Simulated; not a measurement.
# Ag: stress in a strained cell

Aim: deform Ag (equal xx and yy strain of -3 %) and compute stress, forces and field gradients with LAPW, PAW and all-electron datasets made for the crystal.

Program: an electronic-structure code. Level of theory: DFT LDA, scalar-relativistic. These are calculated values, not measurements.

### 1 The starting structure

The structure is hexagonal, space group P6_3/mmc (No. 194). The conventional cell has a = 2.886 Å, b = 2.886 Å, c = 10.000 Å, α = 90.00°, β = 90.00°, γ = 120.00°. Ag (site symmetry -6m2) is surrounded by 12 Ag at 2.89 to 3.00 Å. Around Ag (site symmetry -3m) lie 12 Ag at 2.89 to 3.00 Å.

Coordinates:

```
Ag
1.0
     2.88620    0.00000    0.00000
    -1.44310    2.49952    0.00000
     0.00000    0.00000   10.00000
Ag
4
Direct
  0.33333 0.66667 0.25000
  0.66667 0.33333 0.75000
  0.00000 0.00000 0.00000
  0.00000 0.00000 0.50000
```

Atoms are numbered in the order of the input: Ag1, Ag2, Ag3, Ag4.

### 2 The deformed structure

Space group P6_3/mmc before, P6_3/mmc after.

### 3 Full-potential LAPW

input.yaml

```yaml
crystal:
  lattice:
    - [2.7996129413, 0.0, 0.0]
    - [-1.3998064707, 2.424535928, 0.0]
    - [0.0, 0.0, 10.0]
  atoms:
    - { symbol: Ag, position: [0.3333333333, 0.6666666667, 0.25] }
    - { symbol: Ag, position: [0.6666666667, 0.3333333333, 0.75] }
    - { symbol: Ag, position: [0.0, 0.0, 0.0] }
    - { symbol: Ag, position: [0.0, 0.0, 0.5] }
kpoints:
  mp_grid: { grid: [14, 14, 4] }
  band_path:
    path:
      - [0.0, 0.0, 0.0]
      - [0.5, 0.0, 0.0]
      - [0.3333333333, 0.3333333333, 0.0]
      - [0.0, 0.0, 0.0]
      - [0.0, 0.0, 0.5]
      - [0.5, 0.0, 0.5]
      - [0.3333333333, 0.3333333333, 0.5]
      - [0.0, 0.0, 0.5]
      - [0.5, 0.0, 0.5]
    npoints: 5
scf:
  occupations: { method: fermi_dirac, width: 0.08 }
hamiltonian:
  xc: lda
  pseudopotentials: { kind: all_electron, lapw: { basis_error: 0.0005 } }
output:
  forces: true
  stress: true
  eigenvalues: true
```

Run with:

```bash
> dft run input.yaml --threads 1 --pin off --max-ram 6144MiB --backend cpu --events-out ev --progress --plain --runs-dir out
```

Standard output (excerpt; [...] marks lines left out):

```text
LAPW: plane waves up to 8.531 Å⁻¹, error target 5.0e-4 eV per atom; small_component_spin mean_spin; Ag in spheres of 1.400 Å, 29 of its electrons in bands, Dirac shells []
[...]
Pseudopotentials: kind: all_electron
Pseudopotential: Ag, LAPW, valence charge 29, Koelling and Harmon's equation, gaussian nucleus
Functional definition: SPW92
[...]
Crystal: 4 atoms, lattice volume = 67.878 Å³
Basis set: ecut = 277.29025420791504 eV, 711 PW (Γ), exchange–correlation at level 2
Bands: 70, of which v1, the nominal top of the filled ones, is band 58 counted from 1 (57 counted from 0)
Symmetry: 24 space group operations
Space group: P63/mmc (ITA 194), of the structure as read, at distance tolerance 4.1e-5 Å
k-points: 72 of 784
[...]
SCF iter   1: F=—  HF=-578097.183503 eV  |F-HF|=—  |Δ(HF+E_count)|=         —  Δρ=2.48e-2  dr2=2.64e-1  ethr=2.27e-4  ⟨swp⟩=3.1  Hψ=32310  notcnv=0
[...]
SCF iter   9: F=-578095.982683 eV  HF=-578095.982683 eV  |F-HF|=3.91e-8  |Δ(HF+E_count)|=   2.47e-7  Δρ=6.27e-6  dr2=2.78e-8  ethr=3.76e-10  ⟨swp⟩=2.1  Hψ=14549  notcnv=0
[...]
NSCF: frozen V_eff on 41 k-points
SCF converged after 9 iterations
Free energy (F): -578095.982683 eV
[...]
E sigma→0 (E₀):  -578095.968833 eV
Entropy (-TS):   -0.027698 eV (-6.925 meV/atom)
Fermi energy:    18.518005 eV
[...]
--- Forces (eV/Å), atoms counted from 1 ---
  atom   1  Ag     0.00000000    -0.00000000     0.00000000
  atom   2  Ag    -0.00000000     0.00000000     0.00000000
  atom   3  Ag    -0.00000000     0.00000000     0.00000000
  atom   4  Ag    -0.00000000     0.00000000     0.00000000
[...]
--- Stress (GPa, compression-positive) ---
       -2.747942       0.000000       0.000000
       -0.000000      -2.747942      -0.000000
        0.000000      -0.000000     -11.122073
  P = ⅓ Tr σ = -5.5393 GPa (-55.393 kbar)
--- Band table (eV; the first three rows and the last of 72) ---
[...]
```

Wall time 2.3 min (1 thread of Arm Neoverse V1, shared host); peak memory 0.85 GiB.

Read from it: pressure -5.54 GPa; no gap.

### 4 PAW on the default files

input.yaml

```yaml
crystal:
  lattice:
    - [2.7996129413, 0.0, 0.0]
    - [-1.3998064707, 2.424535928, 0.0]
    - [0.0, 0.0, 10.0]
  atoms:
    - { symbol: Ag, position: [0.3333333333, 0.6666666667, 0.25] }
    - { symbol: Ag, position: [0.6666666667, 0.3333333333, 0.75] }
    - { symbol: Ag, position: [0.0, 0.0, 0.0] }
    - { symbol: Ag, position: [0.0, 0.0, 0.5] }
kpoints:
  mp_grid: { grid: [14, 14, 4] }
scf:
  occupations: { method: fermi_dirac, width: 0.08 }
hamiltonian:
  xc: lda
  pseudopotentials: { kind: paw }
output:
  forces: true
  stress: true
  eigenvalues: true
  efg: { contact_densities: true }
```

Run with:

```bash
> dft run input.yaml --threads 1 --pin off --max-ram 6144MiB --backend cpu --events-out ev --progress --plain --runs-dir out
```

Standard output (excerpt; [...] marks lines left out):

```text
Ag: output.efg is read without spin–orbit coupling, which moves field gradients at and beside such atoms by some per cent and up to a factor of two; PAW files take it under magnetization.noncollinear and magnetization.spin_orbit
[...]
Pseudopotentials: kind: paw
Pseudopotential: Ag, paw, valence charge 19, recommended cutoff 420 eV (normal)
Functional definition: SPW92
[...]
Crystal: 4 atoms, lattice volume = 67.878 Å³
Basis set: ecut = 420 eV, 1341 PW (Γ)
Bands: 46, of which v1, the nominal top of the filled ones, is band 38 counted from 1 (37 counted from 0)
Symmetry: 24 space group operations
Space group: P63/mmc (ITA 194), of the structure as read, at distance tolerance 4.1e-5 Å
k-points: 72 of 784
[...]
SCF iter   1: F=—  HF=-29832.446977 eV  |F-HF|=—  |Δ(HF+E_count)|=         —  Δρ=1.41e-2  dr2=1.14e-1  ethr=1.77e-3  ⟨swp⟩=5.6  Hψ=10652  notcnv=0  defer=99
[...]
--- Stress (GPa, compression-positive) ---
       -2.746057       0.000000      -0.000000
        0.000000      -2.746057      -0.000000
       -0.000000      -0.000000     -11.127241
  P = ⅓ Tr σ = -5.5398 GPa (-55.398 kbar)
--- PAW observables at the nuclei: V_zz in 10²¹ V/m², potentials from the cell's mean, atoms counted from 1 ---
  atom   1  Ag V_zz =    +1.196658   η = 0.0000   by run symmetry: allowed
            electrostatic potential = -7483.002312 V   contact ρ = 944553.208828 e/Å³
  atom   2  Ag V_zz =    +1.196658   η = 0.0000   by run symmetry: allowed
            electrostatic potential = -7483.002312 V   contact ρ = 944553.208828 e/Å³
  atom   3  Ag V_zz =    +1.028656   η = 0.0000   by run symmetry: allowed
            electrostatic potential = -7482.994951 V   contact ρ = 944553.355898 e/Å³
  atom   4  Ag V_zz =    +1.028656   η = 0.0000   by run symmetry: allowed
            electrostatic potential = -7482.994951 V   contact ρ = 944553.355898 e/Å³
--- Band table (eV; the first three rows and the last of 72) ---
[...]
```

It took 12 s on 1 thread of Arm Neoverse V1, shared host; peak memory 0.43 GiB.

Result: pressure -5.54 GPa; no gap; Vzz Ag1 1.20 (η = 0.00), Ag3 1.03 (η = 0.00) (10²¹ V/m²).

### 5 All-electron PAW on datasets made for the crystal

input.yaml: that of step 4 with these lines changed.

```diff
@@ -16,3 +16,3 @@
   xc: lda
-  pseudopotentials: { kind: paw }
+  pseudopotentials: { kind: all_electron, datasets: crystal }
 output:
```

Run with:

```bash
> dft run input.yaml --threads 1 --pin off --max-ram 6144MiB --backend cpu --events-out ev --progress --plain --runs-dir out
```

Standard output (excerpt; [...] marks lines left out):

```text
[...]
Ag: output.efg is read without spin–orbit coupling, which moves field gradients at and beside such atoms by some per cent and up to a factor of two; PAW files take it under magnetization.noncollinear and magnetization.spin_orbit
[...]
Pseudopotentials: kind: all_electron
Pseudopotential: Ag, paw, valence charge 19, recommended cutoff 260 eV (normal), Koelling and Harmon's equation, gaussian nucleus
Functional definition: SPW92
[...]
Crystal: 4 atoms, lattice volume = 67.878 Å³
Basis set: ecut = 260 eV, 675 PW (Γ)
Bands: 27, of which v1, the nominal top of the filled ones, is band 22 counted from 1 (21 counted from 0)
Symmetry: 24 space group operations
Space group: P63/mmc (ITA 194), of the structure as read, at distance tolerance 4.1e-5 Å
k-points: 72 of 784
[...]
        0.000000      -2.747310      -0.000000
       -0.000000      -0.000000     -11.120470
  P = ⅓ Tr σ = -5.5384 GPa (-55.384 kbar)
  It holds what live shells' own plane waves past their cutoff add
--- PAW observables at the nuclei: V_zz in 10²¹ V/m², potentials from the cell's mean, atoms counted from 1 ---
  atom   1  Ag V_zz =    +1.222563   η = 0.0000   by run symmetry: allowed
            electrostatic potential = -7478.893859 V   contact ρ = 944534.069752 e/Å³
  atom   2  Ag V_zz =    +1.222563   η = 0.0000   by run symmetry: allowed
            electrostatic potential = -7478.893859 V   contact ρ = 944534.069752 e/Å³
  atom   3  Ag V_zz =    +1.051639   η = 0.0000   by run symmetry: allowed
            electrostatic potential = -7478.887632 V   contact ρ = 944534.219780 e/Å³
  atom   4  Ag V_zz =    +1.051639   η = 0.0000   by run symmetry: allowed
            electrostatic potential = -7478.887632 V   contact ρ = 944534.219780 e/Å³
--- Band table (eV; the first three rows and the last of 72) ---
[... band rows left out ...]
[...]
```

It took 27 s on 1 thread of Arm Neoverse V1, shared host; peak memory 0.68 GiB.

Read from it: pressure -5.54 GPa; no gap; Vzz Ag1 1.22 (η = 0.00), Ag3 1.05 (η = 0.00) (10²¹ V/m²).

### 6 Side by side

Stress (GPa, compression positive):

```
          method     xx     yy      zz    yz    xz    xy
            LAPW  -2.75  -2.75  -11.12  0.00  0.00  0.00
             PAW  -2.75  -2.75  -11.13  0.00  0.00  0.00
crystal datasets  -2.75  -2.75  -11.12  0.00  0.00  0.00
```

```
          method  pressure (GPa)  Vzz Ag1 (10²¹ V/m²)  Vzz Ag3 (10²¹ V/m²)  SCF cycles, all passes
            LAPW           -5.54                    –                    –                       9
             PAW           -5.54                 1.20                 1.03                       7
crystal datasets           -5.54                 1.22                 1.05                      12
```

### 7 Results

| quantity | value |
| --- | --- |
| pressure | LAPW -5.54, PAW -5.54, crystal datasets -5.54 GPa |
| largest shear or deviatoric stress (LAPW) | 5.58 GPa |

**Reading.** The largest part of the stress beyond the pressure is 5.58 GPa in size, in the zz component; the atoms are carried along and not relaxed. No run of the undeformed cell stands beside it, so the pressure holds what the given cell had before the change. PAW: stress within 0.01 GPa of LAPW. Crystal datasets: stress within 0.01 GPa of LAPW.
